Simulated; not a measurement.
**Ir: a line through an energy map**

How does the energy of Ir (P6_3/mmc, No. 194; 2 atoms in the cell) vary with total spin moment of the cell, held fixed, at volume per atom = 12.23 Å³?

This is Ir in the hcp structure; at room conditions it is fcc.

Method: DFT LDA, scalar-relativistic, plane waves, PAW.

20 further runs of the same task are left out: 20 set aside as unsound or not needed.

### 1 The structure to begin with

The structure is hexagonal, space group P6_3/mmc (No. 194). The conventional cell has a = 2.705 Å, b = 2.705 Å, c = 4.386 Å, α = 90.00°, β = 90.00°, γ = 120.00°. Ir (site symmetry -6m2) has 12 Ir at 2.69 to 2.71 Å as nearest neighbours.

As a file:

```
CELL_PARAMETERS angstrom
2.70524 0.00000 0.00000
-1.35262 2.34281 0.00000
0.00000 0.00000 4.38624
ATOMIC_POSITIONS crystal
Ir 0.66667 0.33333 0.75000
Ir 0.33333 0.66667 0.25000
```

It goes back to an entry of the Materials Project, which need not be the stable form.

It is the result of an earlier relaxation at this level (volume 13.90 Å³/atom; gap on the mesh: none (metal)).

### 2 Plan of the line

The energy is mapped over volume and a fixed ferromagnetic moment.

The axes are (1) volume per atom: 7 values from 11.40 to 16.40 Å³; (2) total spin moment of the cell, held fixed: 9 values from 0.0 to 1.6 μB.

Nothing else is relaxed (shape and fractional coordinates fixed). Points are written as (first, second).

### 3 The run at (12.23 Å³, 0.0 μB)

Input file input.yaml:

```yaml
crystal:
  lattice:
    - [2.5924095241, 0.0, 0.0]
    - [-1.2962047621, 2.2450925049, 0.0]
    - [0.0, 0.0, 4.2032925665]
  atoms:
    - { symbol: Ir, position: [0.6666666667, 0.3333333333, 0.75] }
    - { symbol: Ir, position: [0.3333333333, 0.6666666667, 0.25] }
basis:
  ecutwfc: 420
kpoints:
  mp_grid: { grid: [21, 21, 12] }
hamiltonian:
  xc: lda
  pseudopotentials: { kind: paw, paw: { folder: soft_1 } }
scf:
  occupations: { method: gaussian, width: 0.15 }
  lower_state_search: "off"
output:
  forces: true
  stress: true
  eigenvalues: true
```

Launch:

```console
$ dft run input.yaml --threads 2 --pin off --max-ram 4096MiB --backend cpu --events-out ev --progress --plain --runs-dir out
```

The log of the run (excerpt; [...] marks lines left out):

```text
Warning: <dir> the record states the generating functional pbe (its physics header spells it `PBE`), which answers neither for hamiltonian.xc's functional nor for the lda family's — results may be inconsistent (PPs are generated against a specific XC)
Warning: RAYON_NUM_THREADS=2 ignored (pool sized by the plan → 2); use --threads N
[...]
Pseudopotentials: kind: paw
Pseudopotential: Ir, paw, valence charge 17, recommended cutoff 420 eV (normal), <dir>
Functional definition: SPW92
[...]
Crystal: 2 atoms, lattice volume = 24.464 Å³
Basis set: ecut = 420 eV, 465 PW (Γ)
Bands: 21, of which v1, the nominal top of the filled ones, is band 17 counted from 1 (16 counted from 0)
Symmetry: 24 space group operations
Space group: P63/mmc (ITA 194), of the structure as read, at distance tolerance 2.9e-5 Å
k-points: 336 of 5292
[...]
SCF iter   1: F=—  HF=-23328.476391 eV  |F-HF|=—  |Δ(HF+E_count)|=         —  Δρ=4.61e-2  dr2=3.91e-1  ethr=3.10e-3  ⟨swp⟩=4.8  Hψ=29120  notcnv=0
[...]
SCF iter   6: F=-23328.313895 eV  HF=-23328.313895 eV  |F-HF|=2.27e-9  |Δ(HF+E_count)|=   1.47e-8  Δρ=4.69e-6  dr2=3.05e-9  ethr=2.79e-10  ⟨swp⟩=3.3  Hψ=27521  notcnv=0
[...]
SCF converged after 6 iterations
Free energy (F): -23328.313895 eV
[...]
E sigma→0 (E₀):  -23328.304670 eV
Entropy (-TS):   -0.018449 eV (-9.225 meV/atom)
Fermi energy:    30.665352 eV
[...]
--- Forces (eV/Å), atoms counted from 1 ---
  atom   1  Ir     0.00000000     0.00000000     0.00000000
  atom   2  Ir    -0.00000000    -0.00000000    -0.00000000
[...]
--- Stress (GPa, compression-positive) ---
       69.711619       0.000000       0.000000
        0.000000      69.711619      -0.000000
        0.000000      -0.000000      72.164755
  P = ⅓ Tr σ = 70.5293 GPa (705.293 kbar)
--- Band table (eV; the first three rows and the last of 336) ---
  k-point 0: bands = ["-62.9668", "-62.8329", "-20.4668", "-19.3110", "-19.3110", "-19.1269", "-19.1234", "-19.1234", "17.7386", "20.7280", "25.6844", "25.7847", "25.7847", "26.6310", "26.6310", "27.6421", "27.6421", "29.5229", "30.9845", "30.9845", "39.1411"]
[...]
```

Wall time 6.9 s (2 threads of Arm Neoverse N1, shared host); peak memory 0.39 GiB.

### 4 Grid point (12.23 Å³, 0.2 μB)

input.yaml, as its differences from that of step 3:

```diff
@@ -6,4 +6,4 @@
   atoms:
-    - { symbol: Ir, position: [0.6666666667, 0.3333333333, 0.75] }
-    - { symbol: Ir, position: [0.3333333333, 0.6666666667, 0.25] }
+    - { symbol: Ir, position: [0.6666666667, 0.3333333333, 0.75], spin: 0.1 }
+    - { symbol: Ir, position: [0.3333333333, 0.6666666667, 0.25], spin: 0.1 }
 basis:
@@ -22 +22,6 @@
   eigenvalues: true
+  populations: true
+magnetization:
+  spin_polarized: true
+  initial_magnetization: 0.2
+  spin_locking: { lock_magnetization: hard }
```

Launch:

```console
$ dft run input.yaml --threads 2 --pin off --max-ram 4096MiB --backend cpu --events-out ev --progress --plain --runs-dir out
```

The log of the run (excerpt; [...] marks lines left out):

```text
[...]
SCF converged after 7 iterations
Stability checked in part: among states of this total moment the steps that led to this state did not find it unstable. No probe was made; neither looks for a lower state of another moment (fixed_total_moment; see scf.lower_state_search)
Magnetization: 0.2000 μB (17.1000 up, 16.9000 down)
Absolute magnetization: 0.2000 μB (∫|ρ↑−ρ↓|, with the PAW one-centre terms)
Spin contamination: 0.0000 ħ² per cell (⟨S²⟩ above its minimum at these occupations)
Per-site moments (μB) at R_I (Å): [(0.09233052539357521, 1.0643069821089521), (0.09233052539357535, 1.0643069821089521)]
Free energy (F): -23328.304988 eV
[...]
E sigma→0 (E₀):  -23328.295028 eV
Entropy (-TS):   -0.019920 eV (-9.960 meV/atom)
Fermi energy:    30.663451 (↑ 30.750949, ↓ 30.575953) eV
[...]
--- Forces (eV/Å), atoms counted from 1 ---
  atom   1  Ir     0.00000000    -0.00000000     0.00000000
  atom   2  Ir    -0.00000000     0.00000000    -0.00000000
[...]
--- Stress (GPa, compression-positive) ---
       69.922966       0.000000       0.000000
        0.000000      69.922966      -0.000000
        0.000000      -0.000000      72.193022
  P = ⅓ Tr σ = 70.6797 GPa (706.797 kbar)
--- Band table (eV; the first three rows and the last of 672) ---
  k-point 0 ↑: bands = ["-62.9913", "-62.8574", "-20.4962", "-19.3400", "-19.3400", "-19.1566", "-19.1524", "-19.1524", "17.7232", "20.7053", "25.6551", "25.7566", "25.7566", "26.6022", "26.6022", "27.6124", "27.6124", "29.5099", "30.9533", "30.9533", "39.1151", "43.8783"]
[...]
--- Löwdin populations: 2 sites ---
  site symbol       q [e]    m [muB]
     0     Ir     16.8007     0.0994
     1     Ir     16.8007     0.0994
  spilling = 0.011721 (of n_electrons = 34.000000)
```

It took 23 s on 2 threads of Arm Neoverse N1, shared host; peak memory 0.49 GiB.

### 5 The run at (12.23 Å³, 0.4 μB)

input.yaml, as its differences from that of step 4:

```diff
@@ -6,4 +6,4 @@
   atoms:
-    - { symbol: Ir, position: [0.6666666667, 0.3333333333, 0.75], spin: 0.1 }
-    - { symbol: Ir, position: [0.3333333333, 0.6666666667, 0.25], spin: 0.1 }
+    - { symbol: Ir, position: [0.6666666667, 0.3333333333, 0.75], spin: 0.2 }
+    - { symbol: Ir, position: [0.3333333333, 0.6666666667, 0.25], spin: 0.2 }
 basis:
@@ -25,3 +25,3 @@
   spin_polarized: true
-  initial_magnetization: 0.2
+  initial_magnetization: 0.4
   spin_locking: { lock_magnetization: hard }
```

Launch:

```console
$ dft run input.yaml --threads 2 --pin off --max-ram 4096MiB --backend cpu --events-out ev --progress --plain --runs-dir out
```

The log of the run (excerpt; [...] marks lines left out):

```text
Warning: <dir> the record states the generating functional pbe (its physics header spells it `PBE`), which answers neither for hamiltonian.xc's functional nor for the lda family's — results may be inconsistent (PPs are generated against a specific XC)
Warning: output.stress: scf.convergence.dr2_threshold = 1e-7 eV (the SCF's general default) is looser than the 2e-10 eV advised for a printed stress (1e-10 eV for each atom of the cell: 2). What an SCF threshold leaves in a stress goes as its square root, and in the free energy as the [...]
Warning: RAYON_NUM_THREADS=2 ignored (pool sized by the plan → 2); use --threads N
[...]
[... 3 set-up lines as earlier in the session ...]
[...]
Crystal: 2 atoms, lattice volume = 24.464 Å³
Basis set: ecut = 420 eV, 465 PW (Γ)
Bands: 22, of which v1, the nominal top of the filled ones, is band 17 counted from 1 (16 counted from 0)
[... 2 set-up lines as earlier in the session ...]
[...]
Magnetization: 0.4000 μB (17.2000 up, 16.8000 down)
Absolute magnetization: 0.4001 μB (∫|ρ↑−ρ↓|, with the PAW one-centre terms)
Spin contamination: 0.0000 ħ² per cell (⟨S²⟩ above its minimum at these occupations)
Per-site moments (μB) at R_I (Å): [(0.184813021022034, 1.0643069821089521), (0.1848130210220338, 1.0643069821089521)]
Free energy (F): -23328.279596 eV
[...]
E sigma→0 (E₀):  -23328.268841 eV
Entropy (-TS):   -0.021510 eV (-10.755 meV/atom)
Fermi energy:    30.654622 (↑ 30.819906, ↓ 30.489337) eV
[...]
--- Forces (eV/Å), atoms counted from 1 ---
  atom   1  Ir     0.00000000    -0.00000000     0.00000000
  atom   2  Ir     0.00000000     0.00000000    -0.00000000
[...]
--- Stress (GPa, compression-positive) ---
       70.523685       0.000000       0.000000
        0.000000      70.523685      -0.000000
        0.000000      -0.000000      72.189106
  P = ⅓ Tr σ = 71.0788 GPa (710.788 kbar)
--- Band table (eV; the first three rows and the last of 672) ---
[... band rows left out ...]
[...]
--- Löwdin populations: 2 sites ---
  site symbol       q [e]    m [muB]
     0     Ir     16.8010     0.1987
     1     Ir     16.8010     0.1987
  spilling = 0.011709 (of n_electrons = 34.000000)
```

Wall time 21 s (2 threads of Arm Neoverse N1, shared host); peak memory 0.49 GiB.

### 6 Point (12.23 Å³, 0.6 μB)

input.yaml, as its differences from that of step 5:

```diff
@@ -6,4 +6,4 @@
   atoms:
-    - { symbol: Ir, position: [0.6666666667, 0.3333333333, 0.75], spin: 0.2 }
-    - { symbol: Ir, position: [0.3333333333, 0.6666666667, 0.25], spin: 0.2 }
+    - { symbol: Ir, position: [0.6666666667, 0.3333333333, 0.75], spin: 0.3 }
+    - { symbol: Ir, position: [0.3333333333, 0.6666666667, 0.25], spin: 0.3 }
 basis:
@@ -25,3 +25,3 @@
   spin_polarized: true
-  initial_magnetization: 0.4
+  initial_magnetization: 0.6
   spin_locking: { lock_magnetization: hard }
```

Launch:

```console
$ dft run input.yaml --threads 2 --pin off --max-ram 4096MiB --backend cpu --events-out ev --progress --plain --runs-dir out
```

The log of the run (excerpt; [...] marks lines left out):

```text
Warning: <dir> the record states the generating functional pbe (its physics header spells it `PBE`), which answers neither for hamiltonian.xc's functional nor for the lda family's — results may be inconsistent (PPs are generated against a specific XC)
Warning: output.stress: scf.convergence.dr2_threshold = 1e-7 eV (the SCF's general default) is looser than the 2e-10 eV advised for a printed stress (1e-10 eV for each atom of the cell: 2). What an SCF threshold leaves in a stress goes as its square root, and in the free energy as the [...]
Warning: RAYON_NUM_THREADS=2 ignored (pool sized by the plan → 2); use --threads N
[...]
[... 3 set-up lines as earlier in the session ...]
[...]
Crystal: 2 atoms, lattice volume = 24.464 Å³
Basis set: ecut = 420 eV, 465 PW (Γ)
Bands: 22, of which v1, the nominal top of the filled ones, is band 17 counted from 1 (16 counted from 0)
[... 2 set-up lines as earlier in the session ...]
[...]
Magnetization: 0.6000 μB (17.3000 up, 16.7000 down)
Absolute magnetization: 0.6001 μB (∫|ρ↑−ρ↓|, with the PAW one-centre terms)
Spin contamination: 0.0001 ħ² per cell (⟨S²⟩ above its minimum at these occupations)
Per-site moments (μB) at R_I (Å): [(0.2772023791880308, 1.0643069821089521), (0.27720237918803065, 1.0643069821089521)]
Free energy (F): -23328.238918 eV
[...]
E sigma→0 (E₀):  -23328.228228 eV
Entropy (-TS):   -0.021379 eV (-10.690 meV/atom)
Fermi energy:    30.636891 (↑ 30.879204, ↓ 30.394578) eV
[...]
--- Forces (eV/Å), atoms counted from 1 ---
  atom   1  Ir     0.00000000     0.00000000     0.00000000
  atom   2  Ir    -0.00000000     0.00000000    -0.00000000
[...]
--- Stress (GPa, compression-positive) ---
       71.409167      -0.000000       0.000000
        0.000000      71.409167      -0.000000
        0.000000      -0.000000      72.262978
  P = ⅓ Tr σ = 71.6938 GPa (716.938 kbar)
--- Band table (eV; the first three rows and the last of 672) ---
[... band rows left out ...]
[...]
--- Löwdin populations: 2 sites ---
  site symbol       q [e]    m [muB]
     0     Ir     16.8012     0.2979
     1     Ir     16.8012     0.2979
  spilling = 0.011693 (of n_electrons = 34.000000)
```

Run time: 20 s. Hardware: 2 threads of Arm Neoverse N1, shared host; peak memory 0.49 GiB.

### 7 Grid point (12.23 Å³, 0.8 μB)

input.yaml, as its differences from that of step 6:

```diff
@@ -6,4 +6,4 @@
   atoms:
-    - { symbol: Ir, position: [0.6666666667, 0.3333333333, 0.75], spin: 0.3 }
-    - { symbol: Ir, position: [0.3333333333, 0.6666666667, 0.25], spin: 0.3 }
+    - { symbol: Ir, position: [0.6666666667, 0.3333333333, 0.75], spin: 0.4 }
+    - { symbol: Ir, position: [0.3333333333, 0.6666666667, 0.25], spin: 0.4 }
 basis:
@@ -25,3 +25,3 @@
   spin_polarized: true
-  initial_magnetization: 0.6
+  initial_magnetization: 0.8
   spin_locking: { lock_magnetization: hard }
```

Launch:

```console
$ dft run input.yaml --threads 2 --pin off --max-ram 4096MiB --backend cpu --events-out ev --progress --plain --runs-dir out
```

The log of the run (excerpt; [...] marks lines left out):

```text
[...]
SCF converged after 7 iterations
Stability checked in part: among states of this total moment the steps that led to this state did not find it unstable. No probe was made; neither looks for a lower state of another moment (fixed_total_moment; see scf.lower_state_search)
Magnetization: 0.8000 μB (17.4000 up, 16.6000 down)
Absolute magnetization: 0.8001 μB (∫|ρ↑−ρ↓|, with the PAW one-centre terms)
Spin contamination: 0.0002 ħ² per cell (⟨S²⟩ above its minimum at these occupations)
Per-site moments (μB) at R_I (Å): [(0.36936870299386215, 1.0643069821089521), (0.36936870299386226, 1.0643069821089521)]
Free energy (F): -23328.182433 eV
[...]
E sigma→0 (E₀):  -23328.171581 eV
Entropy (-TS):   -0.021702 eV (-10.851 meV/atom)
Fermi energy:    30.614675 (↑ 30.936845, ↓ 30.292505) eV
[...]
--- Forces (eV/Å), atoms counted from 1 ---
  atom   1  Ir     0.00000000    -0.00000000     0.00000000
  atom   2  Ir    -0.00000000     0.00000000    -0.00000000
[...]
--- Stress (GPa, compression-positive) ---
       72.355023       0.000000       0.000000
        0.000000      72.355023      -0.000000
        0.000000      -0.000000      72.943630
  P = ⅓ Tr σ = 72.5512 GPa (725.512 kbar)
--- Band table (eV; the first three rows and the last of 672) ---
  k-point 0 ↑: bands = ["-63.0547", "-62.9207", "-20.5766", "-19.4179", "-19.4179", "-19.2374", "-19.2303", "-19.2303", "17.6771", "20.6411", "25.5728", "25.6777", "25.6777", "26.5215", "26.5215", "27.5262", "27.5262", "29.4707", "30.8639", "30.8639", "39.0415", "43.8374"]
[...]
--- Löwdin populations: 2 sites ---
  site symbol       q [e]    m [muB]
     0     Ir     16.8016     0.3970
     1     Ir     16.8016     0.3970
  spilling = 0.011673 (of n_electrons = 34.000000)
```

Run time: 21 s. Hardware: 2 threads of Arm Neoverse N1, shared host; peak memory 0.49 GiB.

### 8 Point (12.23 Å³, 1.0 μB)

input.yaml, as its differences from that of step 7:

```diff
@@ -6,4 +6,4 @@
   atoms:
-    - { symbol: Ir, position: [0.6666666667, 0.3333333333, 0.75], spin: 0.4 }
-    - { symbol: Ir, position: [0.3333333333, 0.6666666667, 0.25], spin: 0.4 }
+    - { symbol: Ir, position: [0.6666666667, 0.3333333333, 0.75], spin: 0.5 }
+    - { symbol: Ir, position: [0.3333333333, 0.6666666667, 0.25], spin: 0.5 }
 basis:
@@ -25,3 +25,3 @@
   spin_polarized: true
-  initial_magnetization: 0.8
+  initial_magnetization: 1.0
   spin_locking: { lock_magnetization: hard }
```

Launch:

```console
$ dft run input.yaml --threads 2 --pin off --max-ram 4096MiB --backend cpu --events-out ev --progress --plain --runs-dir out
```

The log of the run (excerpt; [...] marks lines left out):

```text
[...]
SCF converged after 7 iterations
Stability checked in part: among states of this total moment the steps that led to this state did not find it unstable. No probe was made; neither looks for a lower state of another moment (fixed_total_moment; see scf.lower_state_search)
Magnetization: 1.0000 μB (17.5000 up, 16.5000 down)
Absolute magnetization: 1.0001 μB (∫|ρ↑−ρ↓|, with the PAW one-centre terms)
Spin contamination: 0.0002 ħ² per cell (⟨S²⟩ above its minimum at these occupations)
Per-site moments (μB) at R_I (Å): [(0.46154667383981396, 1.0643069821089521), (0.461546673839814, 1.0643069821089521)]
Free energy (F): -23328.110231 eV
[...]
E sigma→0 (E₀):  -23328.099551 eV
Entropy (-TS):   -0.021360 eV (-10.680 meV/atom)
Fermi energy:    30.595916 (↑ 30.996070, ↓ 30.195763) eV
[...]
--- Forces (eV/Å), atoms counted from 1 ---
  atom   1  Ir     0.00000000    -0.00000000     0.00000000
  atom   2  Ir     0.00000000     0.00000000    -0.00000000
[...]
--- Stress (GPa, compression-positive) ---
       73.381875       0.000000       0.000000
        0.000000      73.381875      -0.000000
        0.000000      -0.000000      74.121604
  P = ⅓ Tr σ = 73.6285 GPa (736.285 kbar)
--- Band table (eV; the first three rows and the last of 672) ---
  k-point 0 ↑: bands = ["-63.0720", "-62.9380", "-20.5970", "-19.4422", "-19.4422", "-19.2577", "-19.2546", "-19.2546", "17.6617", "20.6197", "25.5485", "25.6508", "25.6508", "26.4939", "26.4939", "27.5008", "27.5008", "29.4591", "30.8376", "30.8376", "39.0200", "43.8219"]
[...]
--- Löwdin populations: 2 sites ---
  site symbol       q [e]    m [muB]
     0     Ir     16.8019     0.4961
     1     Ir     16.8019     0.4961
  spilling = 0.011651 (of n_electrons = 34.000000)
```

Wall time 21 s (2 threads of Arm Neoverse N1, shared host); peak memory 0.49 GiB.

### 9 Grid point (12.23 Å³, 1.2 μB)

input.yaml, as its differences from that of step 8:

```diff
@@ -6,4 +6,4 @@
   atoms:
-    - { symbol: Ir, position: [0.6666666667, 0.3333333333, 0.75], spin: 0.5 }
-    - { symbol: Ir, position: [0.3333333333, 0.6666666667, 0.25], spin: 0.5 }
+    - { symbol: Ir, position: [0.6666666667, 0.3333333333, 0.75], spin: 0.6 }
+    - { symbol: Ir, position: [0.3333333333, 0.6666666667, 0.25], spin: 0.6 }
 basis:
@@ -25,3 +25,3 @@
   spin_polarized: true
-  initial_magnetization: 1.0
+  initial_magnetization: 1.2
   spin_locking: { lock_magnetization: hard }
```

Launch:

```console
$ dft run input.yaml --threads 2 --pin off --max-ram 4096MiB --backend cpu --events-out ev --progress --plain --runs-dir out
```

The log of the run (excerpt; [...] marks lines left out):

```text
[...]
SCF converged after 7 iterations
Stability checked in part: among states of this total moment the steps that led to this state did not find it unstable. No probe was made; neither looks for a lower state of another moment (fixed_total_moment; see scf.lower_state_search)
Magnetization: 1.2000 μB (17.6000 up, 16.4000 down)
Absolute magnetization: 1.2002 μB (∫|ρ↑−ρ↓|, with the PAW one-centre terms)
Spin contamination: 0.0003 ħ² per cell (⟨S²⟩ above its minimum at these occupations)
Per-site moments (μB) at R_I (Å): [(0.5538156291457604, 1.0643069821089521), (0.5538156291457604, 1.0643069821089521)]
Free energy (F): -23328.022035 eV
[...]
E sigma→0 (E₀):  -23328.011521 eV
Entropy (-TS):   -0.021029 eV (-10.515 meV/atom)
Fermi energy:    30.573273 (↑ 31.055929, ↓ 30.090617) eV
[...]
--- Forces (eV/Å), atoms counted from 1 ---
  atom   1  Ir    -0.00000000     0.00000000     0.00000000
  atom   2  Ir    -0.00000000     0.00000000    -0.00000000
[...]
--- Stress (GPa, compression-positive) ---
       74.678052       0.000000       0.000000
        0.000000      74.678052      -0.000000
        0.000000      -0.000000      75.456565
  P = ⅓ Tr σ = 74.9376 GPa (749.376 kbar)
--- Band table (eV; the first three rows and the last of 672) ---
  k-point 0 ↑: bands = ["-63.0882", "-62.9541", "-20.6166", "-19.4653", "-19.4653", "-19.2778", "-19.2778", "-19.2771", "17.6462", "20.5976", "25.5243", "25.6241", "25.6241", "26.4665", "26.4665", "27.4764", "27.4764", "29.4482", "30.8125", "30.8125", "38.9991", "43.8054"]
[...]
--- Löwdin populations: 2 sites ---
  site symbol       q [e]    m [muB]
     0     Ir     16.8022     0.5954
     1     Ir     16.8022     0.5954
  spilling = 0.011635 (of n_electrons = 34.000000)
```

Run time: 22 s. Hardware: 2 threads of Arm Neoverse N1, shared host; peak memory 0.49 GiB.

[end of part 1 of 2]
